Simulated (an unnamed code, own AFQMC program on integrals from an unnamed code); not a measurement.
# SnH₄ (singlet): quantum Monte Carlo beside coupled cluster at distance Sn1–H5 = 1.828 Å, def2-SVP

How near does AFQMC come to the top of the ladder for SnH₄ (singlet)?

Computed with the unnamed code, Gaussian basis, and an in-house AFQMC program on its integrals; all values are calculated. Level: def2-SVP, frozen cores.

Plan: PBE (unrestricted); r2SCAN (unrestricted); PBE0 (unrestricted); B3LYP (unrestricted); wB97M-V (unrestricted); B2PLYP (unrestricted); CCSD(T) on RHF; CCSDT(Q) on RHF; Phaseless AFQMC, CISD trial on RHF; Phaseless AFQMC, single-determinant trial on RHF; Free-projection AFQMC, CISD trial on RHF; Free-projection AFQMC, CISD trial on RHF; Free-projection AFQMC, first-order trial on RHF; UHF.

14 further runs of the same task are left out: 3 that didn't finish, 11 set aside as unsound or not needed. Runs told in other sessions of the task aren't counted.

## 1. What is computed

The geometry derives from a PBE0/def2-TZVP stationary point (not a proven minimum). One bond is set to the value named and the two fragments are kept rigid. No spin-orbit coupling is included. Elements past krypton take def2 core potentials.

5 atoms, charge 0, spin multiplicity 1.

Atoms are counted from 1 here; the program's logs count them from 0.

Bond lengths: Sn1–H2 1.704 Å, Sn1–H3 1.704 Å, Sn1–H4 1.704 Å, Sn1–H5 1.828 Å. Angles: H2–Sn1–H3 109.5°, H2–Sn1–H4 109.5°, H2–Sn1–H5 109.5°, H3–Sn1–H4 109.5°, H3–Sn1–H5 109.5°, H4–Sn1–H5 109.5°.

Geometry (Å):

```xyz
5
H4Sn
Sn   -0.0006    0.0006    0.0006
H     0.9782    0.9878    0.9857
H    -0.9896   -0.9793    0.9828
H    -0.9790    0.9808   -0.9918
H     1.0601   -1.0589   -1.0454
```

## 2. PBE (unrestricted)

Input file in.yaml:

```yaml
crystal:
  periodic: [false, false, false]
  atoms:
    - {symbol: Sn, position_ang: [-0.000592, 0.000591, 0.000584]}
    - {symbol: H, position_ang: [0.978183, 0.987759, 0.985712]}
    - {symbol: H, position_ang: [-0.989566, -0.979276, 0.982809]}
    - {symbol: H, position_ang: [-0.978984, 0.980803, -0.991843]}
    - {symbol: H, position_ang: [1.060057, -1.058899, -1.045404]}
basis:
  gaussian: {orbitals: def2-SVP}
magnetization: {spin_polarized: true, initial_magnetization: 0}
hamiltonian: {xc: {name: PBE}}
output: {orbitals: {seedname: orbitals}}
```

Command:

```console
> dft run in.yaml --threads 1 --pin off --events-out ev --progress --plain --max-ram 1382MiB
```

Log:

```text
Functional definition: PBE
  name "PBE"
  cite "Perdew, Burke & Ernzerhof, Phys. Rev. Lett. 77, 3865 (1996) doi:10.1103/PhysRevLett.77.3865"
  parent pbe
  parameter kappa = 0.804
  parameter beta = 0.06672455060314922
  exchange = pbe_x(kappa = kappa, mu = beta*pi^2/3)
  correlation = pbe_c(beta = beta)
523 factors; their error is unknown
mean field evaluation 1: about -5894.2763 eV, gradient 8.9e0 eV
mean field evaluation 2: about -5894.6822 eV, gradient 5.6e0 eV
mean field evaluation 4: about -5894.8877 eV, gradient 9.7e-2 eV
mean field evaluation 8: about -5894.8829 eV, gradient 1.2e-2 eV
mean field -5894.88285377 eV, -216.6329491809 hartree, gradient 4.5e-5 eV, S^2 0.000000; 0 other end points of the search recorded, 0 dependent functions left out
reference -5894.88289105 eV, -216.6329505511 hartree; 13, 13 occupied and 33, 33 virtual orbitals, 523 factors
Total energy: -5894.88289105 eV, -216.6329505511 hartree
```

Run time: 0.54 s. Hardware: 1 thread of Intel Xeon 6975P-C (Granite Rapids), shared host.

From the report: ⟨S²⟩ of the determinant 0.000 (pure singlet: 0.00).

## 3. r2SCAN (unrestricted)

Edit in.yaml of step 2 so:

```diff
@@ -11,3 +11,2 @@
 magnetization: {spin_polarized: true, initial_magnetization: 0}
-hamiltonian: {xc: {name: PBE}}
-output: {orbitals: {seedname: orbitals}}
+hamiltonian: {xc: {name: r2SCAN}}
```

Launched as before.

Log:

```text
Functional definition: r2SCAN
  name "r2SCAN"
  cite "Furness, Kaplan, Ning, Perdew & Sun, J. Phys. Chem. Lett. 11, 8208 (2020) doi:10.1021/acs.jpclett.0c02405"
  cite "Furness, Kaplan, Ning, Perdew & Sun, J. Phys. Chem. Lett. 11, 9248 (2020) doi:10.1021/acs.jpclett.0c03077"
  parent r2scan
  parameter k0 = 0.174
  parameter k1 = 0.065
  parameter a1 = 4.9479
  exchange = r2scan_x(k0 = k0, k1 = k1, a1 = a1)
  correlation = r2scan_c
523 factors; their error is unknown
mean field evaluation 1: about -5897.1198 eV, gradient 6.7e0 eV
mean field evaluation 2: about -5897.3489 eV, gradient 3.9e0 eV
mean field evaluation 4: about -5897.4274 eV, gradient 5.0e-2 eV
mean field evaluation 8: about -5897.4228 eV, gradient 2.3e-4 eV
mean field -5897.42279963 eV, -216.7262904697 hartree, gradient 1.6e-5 eV, S^2 0.000000; 0 other end points of the search recorded, 0 dependent functions left out
reference -5897.42281204 eV, -216.7262909257 hartree; 13, 13 occupied and 33, 33 virtual orbitals, 523 factors
Total energy: -5897.42281204 eV, -216.7262909257 hartree
```

It took 0.96 s on 1 thread of Intel Xeon 6975P-C (Granite Rapids), shared host.

From the report: ⟨S²⟩ of the determinant 0.000 (pure singlet: 0.00).

## 4. PBE0 (unrestricted)

Edit in.yaml of step 3 so:

```diff
@@ -11,2 +11,3 @@
 magnetization: {spin_polarized: true, initial_magnetization: 0}
-hamiltonian: {xc: {name: r2SCAN}}
+hamiltonian: {xc: {name: PBE0}}
+output: {orbitals: {seedname: orbitals}}
```

The command is unchanged.

Log:

```text
Functional definition: PBE0
  name "PBE0"
  cite "Adamo & Barone, J. Chem. Phys. 110, 6158 (1999) doi:10.1063/1.478522"
  cite "Perdew, Burke & Ernzerhof, Phys. Rev. Lett. 77, 3865 (1996) doi:10.1103/PhysRevLett.77.3865"
  parent pbe
  parameter a = 0.25
  parameter kappa = 0.804
  parameter beta = 0.06672455060314922
  exchange = (1 - a)*pbe_x(kappa = kappa, mu = beta*pi^2/3) + a*exact_x
  correlation = pbe_c(beta = beta)
546 factors; integrals over basis functions are off by at most 4.6e-4 eV
mean field evaluation 1: about -5895.1712 eV, gradient 5.4e0 eV
mean field evaluation 2: about -5895.3154 eV, gradient 2.5e0 eV
mean field evaluation 4: about -5895.3440 eV, gradient 6.4e-1 eV
mean field evaluation 8: about -5895.3675 eV, gradient 7.4e-3 eV
mean field -5895.36748815 eV, -216.6507591660 hartree, gradient 6.7e-5 eV, S^2 0.000000; 0 other end points of the search recorded, 0 dependent functions left out
reference -5895.36751588 eV, -216.6507601850 hartree; 13, 13 occupied and 33, 33 virtual orbitals, 546 factors
Total energy: -5895.36751588 eV, -216.6507601850 hartree
```

Run time: 0.78 s. Hardware: 1 thread of Intel Xeon 6975P-C (Granite Rapids), shared host.

From the report: ⟨S²⟩ of the determinant 0.000 (pure singlet: 0.00).

## 5. B3LYP (unrestricted)

Edit in.yaml of step 4 so:

```diff
@@ -11,3 +11,2 @@
 magnetization: {spin_polarized: true, initial_magnetization: 0}
-hamiltonian: {xc: {name: PBE0}}
-output: {orbitals: {seedname: orbitals}}
+hamiltonian: {xc: {name: B3LYP}}
```

The command is unchanged.

Log, cut to the lines that bear on the results:

```text
Functional definition: B3LYP
  name "B3LYP"
  cite "Stephens, Devlin, Chabalowski & Frisch, J. Phys. Chem. 98, 11623 (1994) doi:10.1021/j100096a001"
  cite "Becke, Phys. Rev. A 38, 3098 (1988) doi:10.1103/PhysRevA.38.3098"
  cite "Lee, Yang & Parr, Phys. Rev. B 37, 785 (1988) doi:10.1103/PhysRevB.37.785"
  cite "Vosko, Wilk & Nusair, Can. J. Phys. 58, 1200 (1980) doi:10.1139/p80-159"
[...]
546 factors; integrals over basis functions are off by at most 4.6e-4 eV
[...]
mean field -5897.54871943 eV, -216.7309179369 hartree, gradient 9.4e-6 eV, S^2 0.000000; 0 other end points of the search recorded, 0 dependent functions left out
reference -5897.54895133 eV, -216.7309264591 hartree; 13, 13 occupied and 33, 33 virtual orbitals, 546 factors
Total energy: -5897.54895133 eV, -216.7309264591 hartree
```

Run time: 0.75 s. Hardware: 1 thread of Intel Xeon 6975P-C (Granite Rapids), shared host.

From the report: ⟨S²⟩ of the determinant 0.000 (pure singlet: 0.00).

## 6. wB97M-V (unrestricted)

Edit in.yaml of step 5 so:

```diff
@@ -11,2 +11,3 @@
 magnetization: {spin_polarized: true, initial_magnetization: 0}
-hamiltonian: {xc: {name: B3LYP}}
+hamiltonian: {xc: {name: wB97M-V}}
+output: {orbitals: {seedname: orbitals}}
```

The command is unchanged.

Log, cut to the lines that bear on the results:

```text
Functional definition: wB97M-V
  name "wB97M-V"
  cite "Mardirossian & Head-Gordon, J. Chem. Phys. 144, 214110 (2016) doi:10.1063/1.4952647"
  cite "Becke, J. Chem. Phys. 107, 8554 (1997) doi:10.1063/1.475007"
  cite "Vydrov & Van Voorhis, J. Chem. Phys. 133, 244103 (2010) doi:10.1063/1.3521275"
  # Of w^i u^j: cxij and so on, Table III.
[...]
  gx(w, u) = 1 - cx + cx01*u + cx10*w
  gss(w, u) = css00 + css04*u^4 + css10*w + css20*w^2 + css43*w^4*u^3
  gos(w, u) = cos00 + cos10*w + (cos20 + cos21*u)*w^2 + (cos60 + cos61*u)*w^6
[...]
      + integral(e_c_pw_mod_opposite_spin*gos(b97_w_opposite, b97_u_opposite)) + vv10(b, c)
546 factors; integrals over basis functions are off by at most 4.6e-4 eV
167 factors; integrals over basis functions are off by at most 5.1e-6 eV
[...]
mean field -5893.44405450 eV, -216.5800742831 hartree, gradient 4.3e-5 eV, S^2 0.000000; 0 other end points of the search recorded, 0 dependent functions left out
reference -5893.44409652 eV, -216.5800758271 hartree; 13, 13 occupied and 33, 33 virtual orbitals, 546 factors
Total energy: -5893.44409652 eV, -216.5800758271 hartree
```

Wall time 2.5 s (1 thread of Intel Xeon 6975P-C (Granite Rapids), shared host).

From the report: ⟨S²⟩ of the determinant 0.000 (pure singlet: 0.00).

## 7. B2PLYP (unrestricted)

Edit in.yaml of step 6 so:

```diff
@@ -11,3 +11,3 @@
 magnetization: {spin_polarized: true, initial_magnetization: 0}
-hamiltonian: {xc: {name: wB97M-V}}
-output: {orbitals: {seedname: orbitals}}
+hamiltonian: {xc: {name: B2PLYP}}
+correlation: {electrons: outside_noble_gas}
```

Same command.

Log, cut to the lines that bear on the results:

```text
Functional definition: B2PLYP
  name "B2PLYP"
  cite "Grimme, J. Chem. Phys. 124, 034108 (2006) doi:10.1063/1.2148954"
  cite "Becke, Phys. Rev. A 38, 3098 (1988) doi:10.1103/PhysRevA.38.3098"
  cite "Lee, Yang & Parr, Phys. Rev. B 37, 785 (1988) doi:10.1103/PhysRevB.37.785"
[...]
546 factors; integrals over basis functions are off by at most 4.6e-4 eV
[...]
mean field -5886.35507039 eV, -216.3195589219 hartree, gradient 5.1e-6 eV, S^2 0.000000; 0 other end points of the search recorded, 0 dependent functions left out
9 core orbitals not correlated: weight in the atoms' cores, before any rotation towards them, 0.998 or more for the frozen orbitals, at most 0.001 for the correlated occupied ones
reference -5886.35521645 eV, -216.3195642898 hartree; 4, 4 occupied and 33, 33 virtual orbitals, 546 factors
second order -3.48199637 eV of doubles, -0.00000000 eV of singles
Total energy: -5887.29535547 eV, -216.3541137616 hartree
```

Run time: 0.81 s. Hardware: 1 thread of Intel Xeon 6975P-C (Granite Rapids), shared host.

From the report: ⟨S²⟩ of the determinant 0.000 (pure singlet: 0.00).

## 8. CCSD(T) on RHF

Edit in.yaml of step 7 so:

```diff
@@ -10,4 +10,3 @@
   gaussian: {orbitals: def2-SVP}
-magnetization: {spin_polarized: true, initial_magnetization: 0}
-hamiltonian: {xc: {name: B2PLYP}}
-correlation: {electrons: outside_noble_gas}
+magnetization: {spin_polarized: false}
+correlation: {method: ccsd_t, electrons: outside_noble_gas, hamiltonian_folder: ham}
```

Same command.

Log, cut to the lines that bear on the results:

```text
Functional definition: HF
  name "HF"
  cite "Fock, Z. Phys. 61, 126 (1930) doi:10.1007/BF01340294"
  parent pbe
[...]
546 factors; integrals over basis functions are off by at most 4.6e-4 eV
[...]
mean field -5867.58500755 eV, -215.6297718355 hartree, gradient 8.3e-7 eV, S^2 0.000000; 0 other end points of the search recorded, 0 dependent functions left out
9 core orbitals not correlated: weight in the atoms' cores, before any rotation towards them, 0.998 or more for the frozen orbitals, at most 0.001 for the correlated occupied ones
reference -5867.58500755 eV, -215.6297718355 hartree; 4, 4 occupied and 33, 33 virtual orbitals, 546 factors
second order -2.77557413 eV of doubles, -0.00000000 eV of singles
cycle   1  -3.34338287 eV  change   -5.7e-1 eV  update   5.8e-2
[...]
cycle   8  -3.57782954 eV  change   -2.0e-6 eV  update   4.1e-6
perturbative correction -0.05902805 eV, -0.0021692409 hartree
Total energy: -5871.22186514 eV, -215.7634238870 hartree
```

Run time: 0.39 s. Hardware: 1 thread of Intel Xeon 6975P-C (Granite Rapids), shared host.

From the report: correlation -3.6369 eV; T1 0.010; largest double amplitude 0.06.

This run also writes the integrals to the folder ham.

## 9. CCSDT(Q) on RHF

Edit in.yaml of step 8 so:

```diff
@@ -11,2 +11,2 @@
 magnetization: {spin_polarized: false}
-correlation: {method: ccsd_t, electrons: outside_noble_gas, hamiltonian_folder: ham}
+correlation: {method: ccsdt_q, electrons: outside_noble_gas}
```

The command is unchanged.

Log, cut to the lines that bear on the results:

```text
Functional definition: HF
  name "HF"
  cite "Fock, Z. Phys. 61, 126 (1930) doi:10.1007/BF01340294"
  parent pbe
[...]
970 factors; integrals over basis functions are off by at most 2.3e-7 eV
[...]
mean field -5867.58510562 eV, -215.6297754394 hartree, gradient 1.0e-6 eV, S^2 0.000000; 0 other end points of the search recorded, 0 dependent functions left out
9 core orbitals not correlated: weight in the atoms' cores, before any rotation towards them, 0.998 or more for the frozen orbitals, at most 0.001 for the correlated occupied ones
reference -5867.58510562 eV, -215.6297754394 hartree; 4, 4 occupied and 33, 33 virtual orbitals, 970 factors
second order -2.77559214 eV of doubles, -0.00000000 eV of singles
cycle   1  -3.34338538 eV  change   -5.7e-1 eV  update   6.2e-2
[...]
cycle  10  -3.65330792 eV  change    8.4e-7 eV  update   8.4e-7
perturbative correction -0.00152592 eV, -0.0000560765 hartree
Total energy: -5871.23993946 eV, -215.7640881056 hartree
```

Run time: 1.9 s. Hardware: 1 thread of Intel Xeon 6975P-C (Granite Rapids), shared host.

From the report: correlation -3.6548 eV; T1 0.011; largest double amplitude 0.06.

[end of part 1 of 2]
